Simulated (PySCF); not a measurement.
# AgH (SMILES [AgH]): wB97X/def2-TZVPP (core potential)

What is the energy change on altering one bond length of AgH at wB97X/def2-TZVPP (core potential)? Input form: a Python script.

Program for the calculation: PySCF 2.14.0.

2 further runs of the same task are left out: 2 set aside as unsound or not needed.

**1. The structure to begin with**

AgH has 2 atoms, charge 0, and is taken as a singlet. SMILES: `[AgH]`. Geometry: the measured bond length.

Bond lengths: Ag1–H2 1.618 Å.

**2. A single-point energy at wB97X/def2-TZVPP (core potential)**

File calc.py:

```python
from pyscf import gto, dft

system = gto.M(
    atom='''
Ag     0.000000     0.000000     0.000000
H      0.000000     0.000000     1.618100
''',
    max_memory=1860,
    ecp={'Ag': 'def2-svp'},
    basis='def2-tzvpp',
    charge=0,
    verbose=4,
)

myscf = dft.RKS(system, xc='wb97x')
myscf.conv_tol = 1e-10
myscf.grids.level = 5
myscf.kernel()
if not myscf.converged:
    myscf = myscf.newton().run(myscf.mo_coeff, myscf.mo_occ)

e_tot = myscf.e_tot
print('E = %.10f Eh' % e_tot)
```

Launch:

```bash
$ OMP_NUM_THREADS=1 python calc.py
```

Output:

```text
PySCF version 2.14.0

[INPUT] num. atoms = 2
[INPUT] num. electrons = 20
[INPUT] charge = 0
[INPUT] spin (= nelec alpha-beta = 2S) = 0
[INPUT] symmetry False subgroup None
[INPUT] Mole.unit = angstrom
[INPUT] Symbol           X                Y                Z      unit          X                Y                Z       unit  Magmom
[INPUT]  1 Ag     0.000000000000   0.000000000000   0.000000000000 AA    0.000000000000   0.000000000000   0.000000000000 Bohr   0.0
[INPUT]  2 H      0.000000000000   0.000000000000   1.618100000000 AA    0.000000000000   0.000000000000   3.057765842159 Bohr   0.0

nuclear repulsion = 6.21368704497868
number of shells = 22
number of NR pGTOs = 97
number of NR cGTOs = 70
basis = def2-tzvpp
ecp = {'Ag': 'def2-svp'}

******** <class 'pyscf.dft.rks.RKS'> ********
method = RKS
initial guess = minao
damping factor = 0
level_shift factor = 0
DIIS = <class 'pyscf.scf.diis.CDIIS'>
diis_start_cycle = 1
diis_space = 8
diis_damp = 0
SCF conv_tol = 1e-10
SCF conv_tol_grad = None
SCF max_cycles = 50
direct_scf = True
direct_scf_tol = 1e-13
XC library pyscf.dft.libxc version 7.0.0
    S. Lehtola, C. Steigemann, M. J.T. Oliveira, and M. A.L. Marques.,  SoftwareX 7, 1–5 (2018)
XC functionals = wb97x
radial grids:
    Treutler-Ahlrichs [JCP 102, 346 (1995); DOI:10.1063/1.469408] (M4) radial grids

becke partition: Becke, JCP 88, 2547 (1988); DOI:10.1063/1.454033
pruning grids: <function nwchem_prune>
grids dens level: 5
symmetrized grids: False
atomic radii adjust function: <function treutler_atomic_radii_adjust>
small_rho_cutoff = 0
Set gradient conv threshold to 1e-05
Initial guess from minao.
tot grids = 71736
init E= -136.494351911217
  HOMO = -0.852480404072443  LUMO = -0.562758955819893  gap/eV = 7.88372
cycle= 1 E= -146.427594907749  delta_E= -9.93  |g|= 2.85  |ddm|= 4.72

WARN: HOMO 0.120320935556426 == LUMO 0.120320935556431

cycle= 2 E= -133.867936544862  delta_E= 12.6  |g|= 6.46  |ddm|= 7.09
  HOMO = -0.579917161319292  LUMO = -0.222558804168624  gap/eV = 9.72422
cycle= 3 E= -147.370111944616  delta_E= -13.5  |g|= 1.02  |ddm|= 6.59
  HOMO = -0.325358270164328  LUMO = 0.00446805711539966  gap/eV = 8.97503
cycle= 4 E= -147.574067119634  delta_E= -0.204  |g|= 0.125  |ddm|= 1.02
  HOMO = -0.317094891794384  LUMO = -0.000466463078695689  gap/eV = 8.61590
cycle= 5 E= -147.577061226951  delta_E= -0.00299  |g|= 0.0845  |ddm|= 0.203
  HOMO = -0.328492615375596  LUMO = -0.00295055353046214  gap/eV = 8.85845
cycle= 6 E= -147.5780517695  delta_E= -0.000991  |g|= 0.0175  |ddm|= 0.0592
  HOMO = -0.333236325345133  LUMO = -0.0062194990646578  gap/eV = 8.89858
cycle= 7 E= -147.578151758293  delta_E= -0.0001  |g|= 0.00303  |ddm|= 0.0418
  HOMO = -0.333596851752976  LUMO = -0.00671175915188549  gap/eV = 8.89500
cycle= 8 E= -147.578161006307  delta_E= -9.25e-06  |g|= 0.00112  |ddm|= 0.0131
  HOMO = -0.333567832916188  LUMO = -0.00667404367867919  gap/eV = 8.89523
cycle= 9 E= -147.578162131691  delta_E= -1.13e-06  |g|= 0.000411  |ddm|= 0.00359
  HOMO = -0.333484604382985  LUMO = -0.00663647583999971  gap/eV = 8.89399
cycle= 10 E= -147.578162335733  delta_E= -2.04e-07  |g|= 0.000112  |ddm|= 0.00125
  HOMO = -0.33347730523825  LUMO = -0.00663117782259137  gap/eV = 8.89394
cycle= 11 E= -147.578162361042  delta_E= -2.53e-08  |g|= 2.12e-05  |ddm|= 0.000532
  HOMO = -0.333475190371585  LUMO = -0.00663109583027532  gap/eV = 8.89388
cycle= 12 E= -147.578162361758  delta_E= -7.15e-10  |g|= 7.02e-06  |ddm|= 7.29e-05
  HOMO = -0.333475635458732  LUMO = -0.00663192782942978  gap/eV = 8.89387
cycle= 13 E= -147.578162361817  delta_E= -5.92e-11  |g|= 9.61e-07  |ddm|= 3.23e-05
  HOMO = -0.333475731029715  LUMO = -0.00663211233774064  gap/eV = 8.89387
Extra cycle  E= -147.578162361817  delta_E= -3.98e-13  |g|= 8.72e-07  |ddm|= 2.81e-06
converged SCF energy = -147.578162361817
E = -147.5781623618 Eh
```

Wall time 6.9 s (1 thread of Arm Neoverse V1, shared host); peak memory 0.34 GiB.

**3. The distorted shape at the same level**

File start.xyz:

```xyz
2

Ag     0.000000     0.000000    -0.242700
H      0.000000     0.000000     1.618100
```

File run.py:

```python
from pyscf import gto, dft

molecule = gto.Mole()
molecule.atom = 'start.xyz'
molecule.max_memory = 1860
molecule.verbose = 3
molecule.ecp = {'Ag': 'def2-svp'}
molecule.spin = 0
molecule.charge = 0
molecule.basis = 'def2-tzvpp'
molecule.build()

calc0 = dft.RKS(molecule, xc='wb97x')
calc0.grids.level = 5
calc0.conv_tol = 1e-10
calc0.kernel()
if not calc0.converged:
    calc0 = calc0.newton().run(calc0.mo_coeff, calc0.mo_occ)

e_tot = calc0.e_tot
print('E(%s) = %.9f' % ('WB97X', e_tot))
```

Launch:

```bash
$ OMP_NUM_THREADS=1 python run.py
```

Output:

```text
converged SCF energy = -147.569580035291
E(WB97X) = -147.569580035
```

It took 6.3 s on 1 thread of Arm Neoverse V1, shared host; peak memory 0.34 GiB.

**4. Outcome**

Level: wB97X/def2-TZVPP (core potential).

```
                                                          quantity          value
                                         first shape: total energy  -147.57816 Eh
                                        first shape: dipole moment         3.24 D
                                          first shape: HOMO energy       -9.07 eV
                                          first shape: LUMO energy       -0.18 eV
                                        first shape: HOMO–LUMO gap        8.89 eV
                                     distorted shape: total energy  -147.56958 Eh
                                    distorted shape: dipole moment         3.62 D
                                      distorted shape: HOMO energy       -9.02 eV
                                      distorted shape: LUMO energy       -0.45 eV
                                    distorted shape: HOMO–LUMO gap        8.56 eV
energy change with the Ag1–H2 bond stretched from 1.618 to 1.861 Å       0.234 eV
```

In words: With the Ag1–H2 bond stretched from 1.618 to 1.861 Å the energy rises by 0.23 eV (5.4 kcal/mol). The first shape isn't relaxed at this level, so the change isn't measured from a minimum.
